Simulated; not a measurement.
## Sm3AlC: single point with PBE

Sm3AlC:

```
CELL_PARAMETERS angstrom
5.01642 0.00000 0.00000
0.00000 5.01642 0.00000
0.00000 0.00000 5.01642
ATOMIC_POSITIONS crystal
Sm 0.49424 0.50298 0.00402
Sm 0.50057 0.00067 0.50283
Sm 0.00763 0.49750 0.49795
Al 0.99712 0.00283 0.00198
C 0.49826 0.49959 0.49773
```

The cell comes from a database or a generator and needn't be the stable form of this composition.

The cell isn't the ideal one: atoms moved at random, drawn with an rms of 0.05 Å.

| Quantity | Value |
| --- | --- |
| Program | unnamed code |
| Task | single point |
| Functional | PBE |
| Potentials or basis | built-in PAW |
| Cutoff | 420 eV (not typed: the program's choice for these potentials) |
| k mesh | 6 × 6 × 6 |
| Occupations | fermi-dirac, width 0.05 eV |
| Spin | collinear spin, ferromagnetic start |
| Starting moments | [5.0, 5.0, 5.0, 0.0, 0.0] μB |

```json
{
  "Pressure": "0.5 GPa",
  "Band gap on the k mesh": "none (metal or under the smearing width)",
  "Net moment": "16.81 μB per cell",
  "Absolute moment": "17.71 μB per cell",
  "Site moments": "Sm +5.31, +5.32; Al +0.03; C -0.42 μB"
}
```

Levels at points of the mesh, in eV from the Fermi level:
Spin up:
```
              k point  band 33  band 34  band 35  band 36  band 37  band 38
   (0.00, 0.00, 0.00)    -0.07    -0.06    -0.06    -0.02    -0.01     0.02
  (0.00, 0.00, -0.50)    -0.18    -0.18    -0.08    -0.02     0.16     0.16
  (0.00, -0.50, 0.00)    -0.18    -0.18    -0.08    -0.02     0.16     0.16
 (0.00, -0.50, -0.50)    -0.23    -0.22    -0.22     0.00     0.00     0.06
  (-0.50, 0.00, 0.00)    -0.18    -0.18    -0.08    -0.02     0.16     0.16
 (-0.50, 0.00, -0.50)    -0.23    -0.22    -0.22     0.00     0.00     0.06
 (-0.50, -0.50, 0.00)    -0.22    -0.22    -0.22     0.00     0.00     0.06
(-0.50, -0.50, -0.50)    -0.25    -0.25    -0.25     0.06     0.06     0.06
```
Spin down:
```csv
k point,band 15,band 16,band 17,band 18,band 19,band 20,band 21,band 22,band 23,band 24
"(0.00, 0.00, 0.00)",0.08,0.09,0.18,0.20,0.21,0.74,0.74,0.75,1.38,1.38
"(0.00, 0.00, -0.50)",-1.96,-1.92,-0.20,-0.18,0.14,0.15,1.24,1.52,2.48,2.84
"(0.00, -0.50, 0.00)",-1.95,-1.93,-0.19,-0.18,0.14,0.14,1.23,1.52,2.47,2.84
"(0.00, -0.50, -0.50)",-2.49,-2.49,-0.74,-0.74,-0.58,-0.33,2.32,2.43,2.43,2.63
"(-0.50, 0.00, 0.00)",-1.98,-1.90,-0.20,-0.19,0.14,0.15,1.24,1.52,2.48,2.83
"(-0.50, 0.00, -0.50)",-2.49,-2.48,-0.74,-0.74,-0.59,-0.32,2.32,2.42,2.43,2.63
"(-0.50, -0.50, 0.00)",-2.49,-2.48,-0.74,-0.74,-0.58,-0.33,2.32,2.42,2.43,2.63
"(-0.50, -0.50, -0.50)",-2.82,-2.81,-2.81,0.37,0.37,0.37,1.97,1.98,1.98,2.87
```

It took 2.6 min on 2 threads of Arm Neoverse V2, on a shared host, peak memory 1.1 GiB.

Caveat: the magnetic or orbital state may not be the lowest; spin-orbit coupling is left out, which moves the levels of the heavy elements; without U or exact exchange the f levels are misplaced, which can shift volumes. The state reached can hang on the start; a lower one may exist.
